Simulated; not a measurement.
# GeAsH+ (doublet): one geometry, many settings

Aim: run GeAsH+ (doublet) at one geometry under a spread of methods and options, and see what each costs and gives.

The runs use an electronic-structure code, Gaussian basis; the settings change from run to run.

25 further runs of the same task are left out: 9 that didn't finish, 16 set aside as unsound or not needed.

## 1. The system

The geometry is a PBE0/def2-TZVP stationary point (not a proven minimum) of the parent state, kept for this charge and spin. No spin-orbit coupling is included. The filled d shell of Ge, As may be among the frozen orbitals whatever the setting's name suggests; the logs give the count.

3 atoms, charge 1, spin multiplicity 2.

Atoms are counted from 1 here; the program's logs count them from 0.

Bond lengths: Ge1–As2 2.457 Å, As2–H3 1.533 Å. Angles: Ge1–As2–H3 96.1°.

Coordinates:

```xyz
3
charge 1, multiplicity 2
Ge    0.0000    0.0162    1.2570
As    0.0000   -0.0357   -1.1999
H     0.0000    1.4852   -1.3949
```

## 2. HF/cc-pVDZ

in.yaml

```yaml
crystal:
  periodic: [false, false, false]
  atoms:
    - {symbol: Ge, position_ang: [0.000000, 0.016167, 1.256970]}
    - {symbol: As, position_ang: [0.000000, -0.035655, -1.199925]}
    - {symbol: H, position_ang: [0.000000, 1.485199, -1.394932]}
basis:
  gaussian: {orbitals: cc-pVDZ, fitting: {mean_field: def2-universal-jkfit}}
total_charge: 1
magnetization: {spin_polarized: true, initial_magnetization: 1}
hamiltonian: {xc: hf}
output: {orbitals: {seedname: orbitals}}
```

The run is started by

```
> dft run in.yaml --threads 1 --pin off --events-out ev --progress --plain --max-ram 2393MiB
```

Standard output:

```text
Functional definition: HF
  name "HF"
  cite "Fock, Z. Phys. 61, 126 (1930) doi:10.1007/BF01340294"
  parent pbe
  exchange = exact_x
  correlation = 0
550 factors; integrals over basis functions are off by at most 3.9e-1 eV
mean field evaluation 1: about -117271.6278 eV, gradient 1.5e1 eV
mean field evaluation 2: about -117272.7731 eV, gradient 1.4e1 eV
mean field evaluation 4: about -117274.5249 eV, gradient 7.5e-1 eV
mean field evaluation 8: about -117274.5334 eV, gradient 2.4e-1 eV
mean field evaluation 16: about -117275.1244 eV, gradient 5.0e-1 eV
mean field evaluation 32: about -117270.1030 eV, gradient 1.1e1 eV
mean field evaluation 64: about -117275.5265 eV, gradient 6.1e-3 eV
mean field evaluation 96: about -117275.5263 eV, gradient 2.1e-2 eV
mean field evaluation 128: about -117275.5230 eV, gradient 1.9e-1 eV
mean field evaluation 160: about -117274.6267 eV, gradient 8.1e-1 eV
mean field evaluation 192: about -117274.3911 eV, gradient 3.2e0 eV
mean field evaluation 224: about -117273.4344 eV, gradient 4.0e0 eV
mean field evaluation 256: about -117274.5542 eV, gradient 4.7e-1 eV
mean field evaluation 288: about -117268.3817 eV, gradient 6.0e0 eV
mean field -117275.52715993 eV, -4309.7961309200 hartree, gradient 4.1e-6 eV, S^2 0.783123; 10 other end points of the search recorded, 0 dependent functions left out
reference -117275.52715993 eV, -4309.7961309200 hartree; 33, 32 occupied and 26, 27 virtual orbitals, 550 factors
Total energy: -117275.52715993 eV, -4309.7961309200 hartree
```

Wall time 25 s (1 thread of Arm Neoverse N1, shared host).

From the report: ⟨S²⟩ of the determinant 0.783 (pure doublet: 0.75).

## 3. BCCD on UHF/6-31G

Edit in.yaml of step 2 so:

```diff
@@ -7,6 +7,5 @@
 basis:
-  gaussian: {orbitals: cc-pVDZ, fitting: {mean_field: def2-universal-jkfit}}
+  gaussian: {orbitals: 6-31G}
 total_charge: 1
 magnetization: {spin_polarized: true, initial_magnetization: 1}
-hamiltonian: {xc: hf}
-output: {orbitals: {seedname: orbitals}}
+correlation: {method: bccd, electrons: outside_noble_gas}
```

Launched as before.

Standard output, shortened:

```text
Functional definition: HF
  name "HF"
  cite "Fock, Z. Phys. 61, 126 (1930) doi:10.1007/BF01340294"
  parent pbe
[...]
536 factors; integrals over basis functions are off by at most 5.3e-4 eV
[...]
mean field -117258.08382423 eV, -4309.1551001567 hartree, gradient 2.1e-6 eV, S^2 0.893962; 28 other end points of the search recorded, 0 dependent functions left out
determinant -117258.08382423 eV, -4309.1551001567 hartree, with singles and doubles -117260.90694705 eV, -4309.2588480067 hartree
determinant -117257.85843300 eV, -4309.1468171816 hartree, with singles and doubles -117260.56613759 eV, -4309.2463234899 hartree
determinant -117257.70020715 eV, -4309.1410024889 hartree, with singles and doubles -117260.53522777 eV, -4309.2451875751 hartree
determinant -117257.26310453 eV, -4309.1249392639 hartree, with singles and doubles -117259.58074961 eV, -4309.2101111495 hartree
[...]
determinant -117257.85843300 eV, -4309.1468171816 hartree, with singles and doubles -117260.65124752 eV, -4309.2494512223 hartree
determinant -117257.70020715 eV, -4309.1410024889 hartree, with singles and doubles -117260.63460175 eV, -4309.2488395016 hartree
determinant -117257.24793602 eV, -4309.1243818315 hartree, with singles and doubles -117260.63211351 eV, -4309.2487480603 hartree
28 core orbitals not correlated: weight in the atoms' cores, before any rotation towards them, 0.999 or more for the frozen orbitals, at most 0.000 for the correlated occupied ones
reference -117258.08382423 eV, -4309.1551001567 hartree; 5, 4 occupied and 27, 28 virtual orbitals, 536 factors
second order -2.06392822 eV of doubles, -0.00000000 eV of singles
cycle   1  -2.84809729 eV  change    3.4e-3 eV  update   2.3e-2
[...]
cycle  15  -2.83328248 eV  change    7.7e-7 eV  update   8.1e-6
WARN: the results are in doubt because among natural orbitals full CI differs from the method by -0.083 eV
Total energy: -117260.91710671 eV, -4309.2592213674 hartree
In doubt: among natural orbitals full CI differs from the method by -0.083 eV
```

Run time: 85 s. Hardware: 1 thread of Arm Neoverse N1, shared host.

From the report: ⟨S²⟩ of the determinant 0.894 (pure doublet: 0.75); correlation -2.8333 eV; largest double amplitude 0.08. The program marks this result as in doubt; its last lines say why.

## 4. BCCD on UHF/6-31G

Edit in.yaml of step 3 so:

```diff
@@ -10,2 +10,2 @@
 magnetization: {spin_polarized: true, initial_magnetization: 1}
-correlation: {method: bccd, electrons: outside_noble_gas}
+correlation: {method: bccd, electrons: valence}
```

The command is unchanged.

Standard output, shortened:

```text
Functional definition: HF
  name "HF"
  cite "Fock, Z. Phys. 61, 126 (1930) doi:10.1007/BF01340294"
  parent pbe
[...]
536 factors; integrals over basis functions are off by at most 5.3e-4 eV
[...]
mean field -117258.08382423 eV, -4309.1551001567 hartree, gradient 2.1e-6 eV, S^2 0.893962; 28 other end points of the search recorded, 0 dependent functions left out
determinant -117258.08382423 eV, -4309.1551001567 hartree, with singles and doubles -117268.53444913 eV, -4309.5391535378 hartree
determinant -117257.85843300 eV, -4309.1468171816 hartree, with singles and doubles -117268.18196957 eV, -4309.5262001531 hartree
determinant -117257.70020715 eV, -4309.1410024889 hartree, with singles and doubles -117268.16063483 eV, -4309.5254161160 hartree
determinant -117257.26310453 eV, -4309.1249392639 hartree, with singles and doubles -117267.19214048 eV, -4309.4898246049 hartree
[...]
determinant -117257.85843300 eV, -4309.1468171816 hartree, with singles and doubles -117268.24811515 eV, -4309.5286309583 hartree
determinant -117257.70020715 eV, -4309.1410024889 hartree, with singles and doubles -117268.22979799 eV, -4309.5279578150 hartree
determinant -117257.24793602 eV, -4309.1243818315 hartree, with singles and doubles -117268.22857486 eV, -4309.5279128659 hartree
18 core orbitals not correlated: weight in the atoms' cores, before any rotation towards them, 1.000 or more for the frozen orbitals, at most 0.000 for the correlated occupied ones
reference -117258.08382423 eV, -4309.1551001567 hartree; 15, 14 occupied and 27, 28 virtual orbitals, 536 factors
second order -10.34785885 eV of doubles, -0.00000000 eV of singles
cycle   1  -10.44985274 eV  change    1.1e-2 eV  update   2.4e-2
[...]
cycle  14  -10.43363089 eV  change    1.1e-5 eV  update   1.4e-5
WARN: the results are in doubt because among natural orbitals full CI differs from the method by -0.082 eV
Total energy: -117268.51745513 eV, -4309.5385290198 hartree
In doubt: among natural orbitals full CI differs from the method by -0.082 eV
```

Run time: 2.1 min. Hardware: 1 thread of Arm Neoverse N1, shared host.

From the report: ⟨S²⟩ of the determinant 0.894 (pure doublet: 0.75); correlation -10.4336 eV; largest double amplitude 0.08. The program marks this result as in doubt; its last lines say why.

## 5. BCCD on UHF/def2-mTZVP

Edit in.yaml of step 4 so:

```diff
@@ -7,5 +7,5 @@
 basis:
-  gaussian: {orbitals: 6-31G}
+  gaussian: {orbitals: def2-mTZVP}
 total_charge: 1
 magnetization: {spin_polarized: true, initial_magnetization: 1}
-correlation: {method: bccd, electrons: valence}
+correlation: {method: bccd, electrons: outside_noble_gas}
```

Same command.

Standard output, shortened:

```text
Functional definition: HF
  name "HF"
  cite "Fock, Z. Phys. 61, 126 (1930) doi:10.1007/BF01340294"
  parent pbe
[...]
748 factors; integrals over basis functions are off by at most 7.4e-4 eV
[...]
mean field -117276.92538424 eV, -4309.8475147157 hartree, gradient 2.2e-6 eV, S^2 0.788156; 26 other end points of the search recorded, 0 dependent functions left out
determinant -117276.92538424 eV, -4309.8475147157 hartree, with singles and doubles -117281.64231782 eV, -4310.0208588273 hartree
determinant -117276.92517806 eV, -4309.8475071388 hartree, with singles and doubles -117281.64261391 eV, -4310.0208697087 hartree
determinant -117276.52100325 eV, -4309.8326539885 hartree, with singles and doubles -117280.99435811 eV, -4309.9970467473 hartree
determinant -117276.38669811 eV, -4309.8277183656 hartree, with singles and doubles -117280.95297349 eV, -4309.9955258905 hartree
[...]
determinant -117275.09338369 eV, -4309.7801899374 hartree, with singles and doubles -117279.61665756 eV, -4309.9464171860 hartree
determinant -117273.76085276 eV, -4309.7312203288 hartree, with singles and doubles -117278.45812897 eV, -4309.9038420456 hartree
determinant -117276.92538424 eV, -4309.8475147157 hartree, with singles and doubles -117281.62526603 eV, -4310.0202321859 hartree
determinant -117276.92517806 eV, -4309.8475071388 hartree, with singles and doubles -117281.62526247 eV, -4310.0202320549 hartree
28 core orbitals not correlated: weight in the atoms' cores, before any rotation towards them, 1.000 or more for the frozen orbitals, at most 0.000 for the correlated occupied ones
reference -117276.92517806 eV, -4309.8475071388 hartree; 5, 4 occupied and 42, 43 virtual orbitals, 748 factors
second order -3.77448053 eV of doubles, -0.00000000 eV of singles
cycle   1  -4.68877324 eV  change    1.1e-2 eV  update   1.6e-2
[...]
cycle  13  -4.68354926 eV  change   -8.8e-7 eV  update   7.0e-6
Total energy: -117281.60872732 eV, -4310.0196243993 hartree
```

Wall time 3.5 min (1 thread of Arm Neoverse N1, shared host).

From the report: ⟨S²⟩ of the determinant 0.774 (pure doublet: 0.75); correlation -4.6835 eV; largest double amplitude 0.08.

## 6. The runs in one table

Where basis and cores are those of an earlier UCCSDT(Q)/cc-pVDZ run (-117280.4949 eV), and the state is the same kind, the miss against it is given. † marks a result that the program doubts.

```
                 level         correlated  functions   energy (eV)  from UCCSDT(Q) (meV)     time
            HF/cc-pVDZ                            59  -117275.5272                4967.8     25 s
   BCCD on UHF/6-31G †  outside noble gas         60  -117260.9171                           85 s
   BCCD on UHF/6-31G †            valence         60  -117268.5175                        2.1 min
BCCD on UHF/def2-mTZVP  outside noble gas         75  -117281.6087                        3.5 min
```

## 7. What came out

| quantity | value |
| --- | --- |
| runs | 4 |
| quickest | HF/cc-pVDZ, 25 s |
| slowest | BCCD on UHF/def2-mTZVP, 3.5 min |

What this shows: Total energies in different bases, with other cores or another treatment of relativity can't be set against each other. BCCD on UHF/def2-mTZVP took 9 times as long as HF/cc-pVDZ; the jobs differ in more than the method. Hartree-Fock, CASSCF and CASCI lack dynamic correlation by design.
